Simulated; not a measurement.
**AlGaN2: a frozen normal mode**

The task, for AlGaN2: freeze in mode 7 at growing amplitude.

Computed with an electronic-structure code (DFT r2SCAN, scalar-relativistic, plane waves, PAW, unless a step's input says otherwise).

### 1 The system as given

Symmetry: P3m1, No. 156, trigonal system. The conventional cell has a = 3.143 Å, b = 3.143 Å, c = 5.093 Å, α = 90.00°, β = 90.00°, γ = 120.00°. Al (site symmetry 3m) is surrounded by 4 N at 1.89 to 1.90 Å. Ga (site symmetry 3m) is surrounded by 4 N at 1.93 to 1.96 Å. N (site symmetry 3m) has 3 Al at 1.90 Å and 1 Ga at 1.96 Å in its first shell of neighbours. Around N (site symmetry 3m) lie 1 Al at 1.89 Å and 3 Ga at 1.93 Å.

Coordinates:

```
CELL_PARAMETERS angstrom
3.14336 0.00000 0.00000
-1.57168 2.72223 0.00000
0.00000 0.00000 5.09305
ATOMIC_POSITIONS crystal
Al 0.00000 0.00000 0.99931
Ga 0.66667 0.33333 0.49730
N 0.66667 0.33333 0.11220
N 0.00000 0.00000 0.62758
```

It goes back to an entry of the Materials Project, which need not be the stable form.

It is the result of an earlier relaxation at this level (volume 10.90 Å³/atom; gap on the mesh: 3.39 eV).

### 2 The reference cell

The reference gives a free energy of -5104.8411 eV, pressure 0.00 GPa, largest force 0.003 eV/Å and gap on the mesh 3.39 eV. It was computed beforehand with the settings of the runs below.

### 3 Next: a frozen normal mode

Mode 7 of the phonon run on this cell, counted from the lowest, is frozen in: each atom moves by x times its row below, so x is the largest displacement.

```
atom     ux      uy     uz
 Al1  0.000  -0.029  0.000
 Ga2  0.000  -0.177  0.000
  N3  0.000  -0.066  0.000
  N4  0.000   1.000  0.000
```

### 4 x = -0.300 Å

File input.yaml:

```yaml
crystal:
  lattice:
    - [3.14336409, 0.0, 0.0]
    - [-1.571682045, 2.7222331553, 0.0]
    - [0.0, 0.0, 5.0930501086]
  atoms:
    - { symbol: Al, position: [0.0015787191, 0.0031574382, 0.9993125557] }
    - { symbol: Ga, position: [0.6763945929, 0.3527891859, 0.4973012059] }
    - { symbol: "N", position: [0.6703044701, 0.3406089402, 0.1122040996] }
    - { symbol: "N", position: [-0.0551018195, -0.110203639, 0.6275821488] }
basis:
  ecutwfc: 500
kpoints:
  mp_grid: { grid: [12, 12, 6] }
hamiltonian:
  xc: r2scan
scf:
  occupations: { method: gaussian, width: 0.05 }
output:
  forces: true
  stress: true
  eigenvalues: true
  write_density: true
  write_potential: true
  elf: true
  volumetric_format: npy
```

Run with:

```
> dft run input.yaml --threads 2 --pin off --max-ram 5120MiB --backend cpu --events-out ev --progress --plain --runs-dir out
```

The log of the run:

```text
Warning: RAYON_NUM_THREADS=2 ignored (pool sized by the plan → 2); use --threads N
Engine: dft, aarch64-unknown-linux-gnu
Pseudopotentials: kind: paw
Pseudopotential: Al, paw, valence charge 3, recommended cutoff 500 eV (meta_gga), Al.paw
Pseudopotential: Ga, paw, valence charge 13, recommended cutoff 500 eV (meta_gga), Ga.paw
Pseudopotential: N, paw, valence charge 5, recommended cutoff 500 eV (meta_gga), N.paw
Functional definition: r2SCAN
  parameter k0 = 0.174
  parameter k1 = 0.065
  parameter a1 = 4.9479
  exchange = r2scan_x(k0 = k0, k1 = k1, a1 = a1)
  correlation = r2scan_c
Crystal: 4 atoms, lattice volume = 43.581 Å³
Basis set: ecut = 500 eV, 1099 PW (Γ), exchange–correlation on 96×96×160 points (64 copies of the dense FFT grid, shifted against one another)
Bands: 17, of which v1, the nominal top of the filled ones, is band 13 counted from 1 (12 counted from 0)
Symmetry: 2 space group operations
Space group: Cm (ITA 8), of the structure as read, at distance tolerance 3.5e-5 Å
k-points: 242 of 864 (time reversal used)
Non-local potential: Al, projectors of the file, l = 0: 2, l = 1: 2, l = 2: 1
Non-local potential: Ga, projectors of the file, l = 0: 2, l = 1: 2, l = 2: 3, l = 3: 1
Non-local potential: N, projectors of the file, l = 0: 2, l = 1: 2, l = 2: 1
PAW form: soft (Blöchl's): semilocal exchange-correlation on the pseudo side does not see the compensation charge
PAW frozen core: Al, regenerated for the run's functional (the file was generated under x = pbe(κ = 0.804, μ = 0.2195149727645171), c = pbe(β = 0.06672455060314922))
PAW frozen core: Ga, regenerated for the run's functional (the file was generated under x = pbe(κ = 0.804, μ = 0.2195149727645171), c = pbe(β = 0.06672455060314922))
PAW frozen core: N, regenerated for the run's functional (the file was generated under x = pbe(κ = 0.804, μ = 0.2195149727645171), c = pbe(β = 0.06672455060314922))
PAW one-centre angular grid: Al, 302 points (default); XC on 160 Gauss nodes
PAW one-centre angular grid: Ga, 590 points (default); XC on 160 Gauss nodes
PAW one-centre angular grid: N, 302 points (default); XC on 160 Gauss nodes
Initial density: superposition of atomic densities (neutral atoms: chi_scale 0, normalization atom), corrected by the library's trained network
Initial wavefunctions: pseudopotential atomic-orbital guess
Functional: x = r2scan, c = r2scan; τ floored in thin density (d = 2e-4 eV/Å³)
SCF iter   1: F=—  HF=-5103.355701 eV  |F-HF|=—  |Δ(HF+E_count)|=         —  Δρ=1.03e-2  dr2=2.99e-2  dr2_τ=2.80e-1  ethr=1.77e-3  ⟨swp⟩=5.3  Hψ=21120  notcnv=0
preconditioner: auto → none  [insulator: Δε(μ)=2.920 eV  Ē_g=16.688 eV  σ=0.050 eV  W_gap=1.00  n_scr=10 (ndim 8)  ℏωp=28.7 eV  f_vac=0.000  D(μ)=0.00/eV (n_scr^D=0)  ε∞_Penn≈4.0]
SCF iter   2: F=—  HF=-5103.453272 eV  |F-HF|=—  |Δ(HF+E_count)|=   9.76e-2  Δρ=4.66e-3  dr2=5.92e-3  dr2_τ=3.81e-4  ethr=1.15e-4  ⟨swp⟩=2.2  Hψ=10222  notcnv=0
SCF iter   3: F=—  HF=-5103.452667 eV  |F-HF|=—  |Δ(HF+E_count)|=   6.04e-4  Δρ=2.87e-3  dr2=1.55e-3  dr2_τ=1.51e-4  ethr=2.28e-5  ⟨swp⟩=2.0  Hψ=7880  notcnv=0
SCF iter   4: F=—  HF=-5103.452580 eV  |F-HF|=—  |Δ(HF+E_count)|=   8.68e-5  Δρ=8.23e-4  dr2=2.84e-4  dr2_τ=6.19e-5  ethr=5.97e-6  ⟨swp⟩=2.0  Hψ=5500  notcnv=0
SCF iter   5: F=—  HF=-5103.452531 eV  |F-HF|=—  |Δ(HF+E_count)|=   4.91e-5  Δρ=2.21e-4  dr2=2.18e-5  dr2_τ=3.90e-6  ethr=1.09e-6  ⟨swp⟩=2.0  Hψ=6729  notcnv=0
SCF iter   6: F=—  HF=-5103.452526 eV  |F-HF|=—  |Δ(HF+E_count)|=   5.07e-6  Δρ=5.89e-5  dr2=7.99e-7  dr2_τ=7.94e-8  ethr=8.37e-8  ⟨swp⟩=2.8  Hψ=6804  notcnv=0
SCF iter   7: F=—  HF=-5103.452526 eV  |F-HF|=—  |Δ(HF+E_count)|=   1.96e-7  Δρ=2.32e-5  dr2=1.59e-7  dr2_τ=5.20e-9  ethr=3.85e-10  ⟨swp⟩=9.0  Hψ=31866  notcnv=0
SCF iter   8: F=-5103.452526 eV  HF=-5103.452526 eV  |F-HF|=3.00e-10  |Δ(HF+E_count)|=   3.58e-8  Δρ=3.45e-6  dr2=2.30e-9  dr2_τ=1.65e-10  ethr=3.85e-10  ⟨swp⟩=7.9  Hψ=23017  notcnv=0
SCF 1 converged in 8 iterations: F = -5103.452526 eV  dr2 = 2.30e-9
SCF converged after 8 iterations
Free energy (F): -5103.452526 eV
Harris-Foulkes:  -5103.452526 eV  (|F-HF|=3.00e-10)
Internal energy: -5103.452526 eV  (E = F + TS)
E sigma→0 (E₀):  -5103.452526 eV
Fermi energy:    10.172161 eV
--- Per-component energies (eV) ---
  E_band       = -13.817443
  E_kinetic    = 409.849251
  E_local      = -2595.332234  (includes V_loc(G=0)·N_el)
  E_nonlocal   = 530.469339
  E_hartree    = 1181.706713
  E_xc         = -221.586566
  E_vxc        = -264.172808  (∫ρ·V_xc dr)
  E_paw        = -2737.976838  (= ΣΔE_a)
  E_vpaw       = -472.395488  (= ΣTr[D̂ρ^β])
  E_aug_tail   = -0.000001  (compensation charges beyond the density's cutoff)
  E_vtau       = 14.351224  (kinetic-family band-sum trace: ∫τ·v_τ [+ j·A + Jᵃ·Aᵃ] dr)
  E_ewald      = -1669.809884
  E_core_change = -0.772307  (= ΣΔE_core)
  E_smearing   = -0.000000  (= −TS)
  E_closure    = -0.000000  (closes the sum)
  Σ components = -5103.452526   (vs F -5103.452526, Δ=0.00e0)
--- Forces (eV/Å), atoms counted from 1 ---
  atom   1  Al     0.00000000    -0.30536444    -0.30153704
  atom   2  Ga     0.00000000    -9.08042900    -3.08791919
  atom   3  N      0.00000000    -0.46878780     0.05598368
  atom   4  N      0.00000000     9.85460428     3.33349800
  max |Σ_I F_I| component: 2.54e-5 eV/Å
--- Stress (GPa, compression-positive) ---
       -7.740926       0.000000       0.000000
        0.000000      36.421723      18.417622
        0.000000      18.417770       6.263292
  P = ⅓ Tr σ = 11.6480 GPa (116.480 kbar)
--- Band table (eV; the first three rows and the last of 242) ---
  k-point 0: bands = ["-8.5838", "-7.1005", "-5.4142", "-5.4015", "-5.1695", "-5.1380", "-4.2629", "1.5936", "6.8153", "7.2778", "7.8310", "8.5445", "8.7152", "11.6289", "14.5544", "18.4541", "19.4254"]
  k-point 1: bands = ["-8.5224", "-7.1294", "-5.4142", "-5.3969", "-5.1702", "-5.1384", "-4.4405", "2.0172", "6.8547", "7.2891", "7.4940", "8.1609", "8.7137", "12.1684", "14.5799", "18.3563", "19.2519"]
  k-point 2: bands = ["-8.3810", "-7.2051", "-5.4141", "-5.3815", "-5.1726", "-5.1391", "-4.7692", "3.0704", "6.1853", "7.1425", "7.3119", "7.8234", "8.7104", "13.0854", "14.5914", "18.1613", "18.9545"]
  k-point 241: bands = ["-7.7155", "-6.2529", "-5.4095", "-5.2807", "-5.1976", "-4.7794", "-3.7118", "2.9947", "3.3643", "4.4804", "5.0246", "6.8519", "6.9677", "14.8108", "15.0088", "17.1556", "17.8894"]
```

Wall time 21 s (2 threads of Arm Neoverse V2, shared host); peak memory 0.62 GiB.

The maps below are laid out on this run's own conventional cell (a, b, c = 5.444, 3.143, 5.093 Å).

Density in a lattice plane of the grid's cell (edges 5.44 and 5.09 Å, at 0.000 of the third edge), which holds Al and Ga and N.

Ten even steps from ' ' (0.04 e/Å³) to '@' (45.70 e/Å³):
```
                                                
                                                
                                                
                                                
                                                
                                                
                                                
                              ::==--..          
                            ..++@@##::          
                              ::==--..          
                                                
                                                
                                                
                                                
                                                
                                                
                                                
                                                
```
Columns run along the first of these edges and rows up along the second, over one cell in 24 and 18 even steps from the bottom left corner. Atoms in the plane (fractional): Al at (0.00, 1.00), Ga at (0.68, 0.50), N at (0.67, 0.11), N at (0.94, 0.63).

ELF in the same plane.

Ten even steps from '0' (0.01) to '9' (0.89):
```
000001000013567777764100
211000000001133443211233
985310000000000000013689
997520000000000000247899
998630000000001112368888
688631000000111222378732
488631000001111111268620
788631000011111000147865
887531000011110020025888
665310000001121000023567
322100000001122111122223
000000000001223333221100
000000000002457777653200
000000000013678888887521
001110000014788535899741
000111000025887302899840
000011000025898646999720
000011100025789888998400
```
Columns run along the first of these edges and rows up along the second, over one cell in 24 and 18 even steps from the bottom left corner. Atoms in the plane (fractional): Al at (0.00, 1.00), Ga at (0.68, 0.50), N at (0.67, 0.11), N at (0.94, 0.63).

Both are smooth fields of the valence electrons: close to the nuclei they are not physical.

The highest ELF values outside the cores: 0.90 on the N–Al line, 0.7 Å from N; 0.84 on the N–Ga line, 0.7 Å from N; 0.82 in the shell around N, 0.6 Å from N.

### 5 Point x = 0.225 Å

File input.yaml:

```yaml
crystal:
  lattice:
    - [3.14336409, 0.0, 0.0]
    - [-1.571682045, 2.7222331553, 0.0]
    - [0.0, 0.0, 5.0930501086]
  atoms:
    - { symbol: Al, position: [-0.0011840393, -0.0023680787, 0.9993125557] }
    - { symbol: Ga, position: [0.659370722, 0.3187414439, 0.4973012059] }
    - { symbol: "N", position: [0.6639383141, 0.3278766282, 0.1122040996] }
    - { symbol: "N", position: [0.0413263646, 0.0826527293, 0.6275821488] }
basis:
  ecutwfc: 500
kpoints:
  mp_grid: { grid: [12, 12, 6] }
hamiltonian:
  xc: r2scan
scf:
  occupations: { method: gaussian, width: 0.05 }
output:
  forces: true
  stress: true
  eigenvalues: true
```

Run with:

```
> dft run input.yaml --threads 2 --pin off --max-ram 5120MiB --backend cpu --events-out ev --progress --plain --runs-dir out
```

The log of the run, cut to the lines that bear on the results:

```text
Warning: RAYON_NUM_THREADS=2 ignored (pool sized by the plan → 2); use --threads N
[...]
Pseudopotentials: kind: paw
Pseudopotential: Al, paw, valence charge 3, recommended cutoff 500 eV (meta_gga), Al.paw
Pseudopotential: Ga, paw, valence charge 13, recommended cutoff 500 eV (meta_gga), Ga.paw
Pseudopotential: N, paw, valence charge 5, recommended cutoff 500 eV (meta_gga), N.paw
Functional definition: r2SCAN
[...]
Crystal: 4 atoms, lattice volume = 43.581 Å³
Basis set: ecut = 500 eV, 1099 PW (Γ), exchange–correlation on 96×96×160 points (64 copies of the dense FFT grid, shifted against one another)
Bands: 17, of which v1, the nominal top of the filled ones, is band 13 counted from 1 (12 counted from 0)
Symmetry: 2 space group operations
Space group: Cm (ITA 8), of the structure as read, at distance tolerance 3.5e-5 Å
k-points: 242 of 864 (time reversal used)
[...]
SCF iter   8: F=-5104.472304 eV  HF=-5104.472304 eV  |F-HF|=2.53e-10  |Δ(HF+E_count)|=   2.33e-8  Δρ=3.27e-6  dr2=1.59e-9  dr2_τ=1.16e-10  ethr=3.85e-10  ⟨swp⟩=4.0  Hψ=13287  notcnv=0
[...]
SCF converged after 8 iterations
Free energy (F): -5104.472304 eV
[...]
E sigma→0 (E₀):  -5104.472304 eV
Fermi energy:    10.186948 eV
[...]
--- Forces (eV/Å), atoms counted from 1 ---
  atom   1  Al     0.00000000     0.21939965    -0.15178755
  atom   2  Ga     0.00000000     1.97988526    -0.75408232
  atom   3  N      0.00000000     0.20223713     0.01283127
  atom   4  N      0.00000000    -2.40152782     0.89308512
[...]
--- Stress (GPa, compression-positive) ---
       13.188923       0.000000       0.000000
        0.000000      -4.590537      -2.546909
        0.000000      -2.546983       1.142164
  P = ⅓ Tr σ = 3.2468 GPa (32.468 kbar)
--- Band table (eV; the first three rows and the last of 242) ---
  k-point 0: bands = ["-8.2805", "-6.9052", "-5.3694", "-5.2360", "-5.0444", "-5.0119", "-4.2686", "1.6121", "6.8500", "7.2844", "8.0479", "8.1951", "8.6846", "11.6893", "14.5976", "18.7021", "19.6787"]
[...]
```

Wall time 14 s (2 threads of Arm Neoverse V2, shared host); peak memory 0.61 GiB.

### 6 Point x = -0.150 Å

File input.yaml:

```yaml
crystal:
  lattice:
    - [3.14336409, 0.0, 0.0]
    - [-1.571682045, 2.7222331553, 0.0]
    - [0.0, 0.0, 5.0930501086]
  atoms:
    - { symbol: Al, position: [0.0007893596, 0.0015787191, 0.9993125557] }
    - { symbol: Ga, position: [0.6715306298, 0.3430612596, 0.4973012059] }
    - { symbol: "N", position: [0.6684855684, 0.3369711368, 0.1122040996] }
    - { symbol: "N", position: [-0.0275509098, -0.0551018195, 0.6275821488] }
basis:
  ecutwfc: 500
kpoints:
  mp_grid: { grid: [12, 12, 6] }
hamiltonian:
  xc: r2scan
scf:
  occupations: { method: gaussian, width: 0.05 }
output:
  forces: true
  stress: true
  eigenvalues: true
```

Run with:

```
> dft run input.yaml --threads 2 --pin off --max-ram 5120MiB --backend cpu --events-out ev --progress --plain --runs-dir out
```

The log of the run, cut to the lines that bear on the results:

```text
Warning: RAYON_NUM_THREADS=2 ignored (pool sized by the plan → 2); use --threads N
[...]
Pseudopotentials: kind: paw
Pseudopotential: Al, paw, valence charge 3, recommended cutoff 500 eV (meta_gga), Al.paw
Pseudopotential: Ga, paw, valence charge 13, recommended cutoff 500 eV (meta_gga), Ga.paw
Pseudopotential: N, paw, valence charge 5, recommended cutoff 500 eV (meta_gga), N.paw
Functional definition: r2SCAN
[...]
Crystal: 4 atoms, lattice volume = 43.581 Å³
Basis set: ecut = 500 eV, 1099 PW (Γ), exchange–correlation on 96×96×160 points (64 copies of the dense FFT grid, shifted against one another)
Bands: 17, of which v1, the nominal top of the filled ones, is band 13 counted from 1 (12 counted from 0)
Symmetry: 2 space group operations
Space group: Cm (ITA 8), of the structure as read, at distance tolerance 3.5e-5 Å
k-points: 242 of 864 (time reversal used)
[...]
SCF iter   8: F=-5104.565342 eV  HF=-5104.565342 eV  |F-HF|=4.55e-10  |Δ(HF+E_count)|=   2.14e-8  Δρ=3.47e-6  dr2=1.69e-9  dr2_τ=1.21e-10  ethr=3.85e-10  ⟨swp⟩=4.0  Hψ=13111  notcnv=0
[...]
SCF converged after 8 iterations
Free energy (F): -5104.565342 eV
[...]
E sigma→0 (E₀):  -5104.565342 eV
Fermi energy:    10.114784 eV
[...]
--- Forces (eV/Å), atoms counted from 1 ---
  atom   1  Al     0.00000000    -0.14658411    -0.07710707
  atom   2  Ga     0.00000000    -3.16097451    -0.59036798
  atom   3  N      0.00000000    -0.19835499     0.01030833
  atom   4  N      0.00000000     3.50592223     0.65725352
[...]
--- Stress (GPa, compression-positive) ---
       -5.371188       0.000000       0.000000
        0.000000      11.473255       5.881622
        0.000000       5.881729       1.083463
  P = ⅓ Tr σ = 2.3952 GPa (23.952 kbar)
--- Band table (eV; the first three rows and the last of 242) ---
  k-point 0: bands = ["-8.2438", "-6.8767", "-5.3063", "-5.2640", "-5.0065", "-4.9996", "-4.3059", "1.6062", "6.9780", "7.2506", "8.0090", "8.3472", "8.5376", "11.6920", "14.5699", "18.7533", "19.5469"]
[...]
```

It took 14 s on 2 threads of Arm Neoverse V2, shared host; peak memory 0.61 GiB.

### 7 x = 0.075 Å

File input.yaml:

```yaml
crystal:
  lattice:
    - [3.14336409, 0.0, 0.0]
    - [-1.571682045, 2.7222331553, 0.0]
    - [0.0, 0.0, 5.0930501086]
  atoms:
    - { symbol: Al, position: [-0.0003946798, -0.0007893596, 0.9993125557] }
    - { symbol: Ga, position: [0.6642346851, 0.3284693702, 0.4973012059] }
    - { symbol: "N", position: [0.6657572158, 0.3315144316, 0.1122040996] }
    - { symbol: "N", position: [0.0137754549, 0.0275509098, 0.6275821488] }
basis:
  ecutwfc: 500
kpoints:
  mp_grid: { grid: [12, 12, 6] }
hamiltonian:
  xc: r2scan
scf:
  occupations: { method: gaussian, width: 0.05 }
output:
  forces: true
  stress: true
  eigenvalues: true
```

Run with:

```
> dft run input.yaml --threads 2 --pin off --max-ram 5120MiB --backend cpu --events-out ev --progress --plain --runs-dir out
```

The log of the run, cut to the lines that bear on the results:

```text
[...]
SCF converged after 8 iterations
Free energy (F): -5104.790831 eV
[...]
E sigma→0 (E₀):  -5104.790831 eV
Fermi energy:    10.077476 eV
[...]
--- Forces (eV/Å), atoms counted from 1 ---
  atom   1  Al     0.00000000     0.07085048    -0.01691344
  atom   2  Ga     0.00000000     0.94866972    -0.10256926
  atom   3  N      0.00000000     0.07841532    -0.00034481
  atom   4  N      0.00000000    -1.09794091     0.11991792
[...]
--- Stress (GPa, compression-positive) ---
        3.808311       0.000000       0.000000
        0.000000      -2.639217      -1.500370
        0.000000      -1.500325       0.174913
  P = ⅓ Tr σ = 0.4480 GPa (4.480 kbar)
--- Band table (eV; the first three rows and the last of 242) ---
  k-point 0: bands = ["-8.1778", "-6.8134", "-5.2830", "-5.2402", "-4.9749", "-4.9638", "-4.3212", "1.6093", "7.0671", "7.2111", "8.1776", "8.2129", "8.4473", "11.7077", "14.5726", "18.8471", "19.6310"]
[...]
```

It took 14 s on 2 threads of Arm Neoverse V2, shared host; peak memory 0.61 GiB.

### 8 x = 0.300 Å

File input.yaml:

```yaml
crystal:
  lattice:
    - [3.14336409, 0.0, 0.0]
    - [-1.571682045, 2.7222331553, 0.0]
    - [0.0, 0.0, 5.0930501086]
  atoms:
    - { symbol: Al, position: [-0.0015787191, -0.0031574382, 0.9993125557] }
    - { symbol: Ga, position: [0.6569387404, 0.3138774808, 0.4973012059] }
    - { symbol: "N", position: [0.6630288632, 0.3260577264, 0.1122040996] }
    - { symbol: "N", position: [0.0551018195, 0.110203639, 0.6275821488] }
basis:
  ecutwfc: 500
kpoints:
  mp_grid: { grid: [12, 12, 6] }
hamiltonian:
  xc: r2scan
scf:
  occupations: { method: gaussian, width: 0.05 }
output:
  forces: true
  stress: true
  eigenvalues: true
```

Run with:

```
> dft run input.yaml --threads 2 --pin off --max-ram 5120MiB --backend cpu --events-out ev --progress --plain --runs-dir out
```

The log of the run, cut to the lines that bear on the results:

```text
[...]
SCF converged after 8 iterations
Free energy (F): -5104.250293 eV
[...]
E sigma→0 (E₀):  -5104.250293 eV
Fermi energy:    10.220949 eV
[...]
--- Forces (eV/Å), atoms counted from 1 ---
  atom   1  Al     0.00000000     0.30019123    -0.25240784
  atom   2  Ga     0.00000000     2.15592225    -1.19421830
  atom   3  N      0.00000000     0.24833854     0.01901915
  atom   4  N      0.00000000    -2.70447082     1.42763191
[...]
--- Stress (GPa, compression-positive) ---
       18.383305       0.000000       0.000000
        0.000000      -4.751729      -2.270383
        0.000000      -2.270476       1.804356
  P = ⅓ Tr σ = 5.1453 GPa (51.453 kbar)
--- Band table (eV; the first three rows and the last of 242) ---
  k-point 0: bands = ["-8.3568", "-6.9602", "-5.4152", "-5.2450", "-5.0891", "-5.0518", "-4.2256", "1.6178", "6.7253", "7.3008", "7.9892", "8.2302", "8.7588", "11.6831", "14.6241", "18.6229", "19.7382"]
[...]
```

It took 16 s on 2 threads of Arm Neoverse V2, shared host; peak memory 0.61 GiB.

### 9 At x = -0.225 Å

File input.yaml:

```yaml
crystal:
  lattice:
    - [3.14336409, 0.0, 0.0]
    - [-1.571682045, 2.7222331553, 0.0]
    - [0.0, 0.0, 5.0930501086]
  atoms:
    - { symbol: Al, position: [0.0011840393, 0.0023680787, 0.9993125557] }
    - { symbol: Ga, position: [0.6739626114, 0.3479252227, 0.4973012059] }
    - { symbol: "N", position: [0.6693950193, 0.3387900385, 0.1122040996] }
    - { symbol: "N", position: [-0.0413263646, -0.0826527293, 0.6275821488] }
basis:
  ecutwfc: 500
kpoints:
  mp_grid: { grid: [12, 12, 6] }
hamiltonian:
  xc: r2scan
scf:
  occupations: { method: gaussian, width: 0.05 }
output:
  forces: true
  stress: true
  eigenvalues: true
```

Run with:

```
> dft run input.yaml --threads 2 --pin off --max-ram 5120MiB --backend cpu --events-out ev --progress --plain --runs-dir out
```

The log of the run, cut to the lines that bear on the results:

```text
[...]
SCF converged after 8 iterations
Free energy (F): -5104.146863 eV
[...]
E sigma→0 (E₀):  -5104.146863 eV
Fermi energy:    10.151199 eV
[...]
--- Forces (eV/Å), atoms counted from 1 ---
  atom   1  Al     0.00000000    -0.22493200    -0.17348150
  atom   2  Ga     0.00000000    -5.65946996    -1.51221738
  atom   3  N      0.00000000    -0.32329691     0.02860113
  atom   4  N      0.00000000     6.20771191     1.65713956
[...]
--- Stress (GPa, compression-positive) ---
       -6.909277       0.000000       0.000000
        0.000000      21.804397      11.006105
        0.000000      11.006219       2.912571
  P = ⅓ Tr σ = 5.9359 GPa (59.359 kbar)
--- Band table (eV; the first three rows and the last of 242) ---
  k-point 0: bands = ["-8.3697", "-6.9756", "-5.3440", "-5.3155", "-5.0648", "-5.0603", "-4.2843", "1.6010", "6.8876", "7.2728", "7.9074", "8.4364", "8.6363", "11.6661", "14.5645", "18.6195", "19.4842"]
[...]
```

Wall time 14 s (2 threads of Arm Neoverse V2, shared host); peak memory 0.61 GiB.

[end of part 1 of 2]
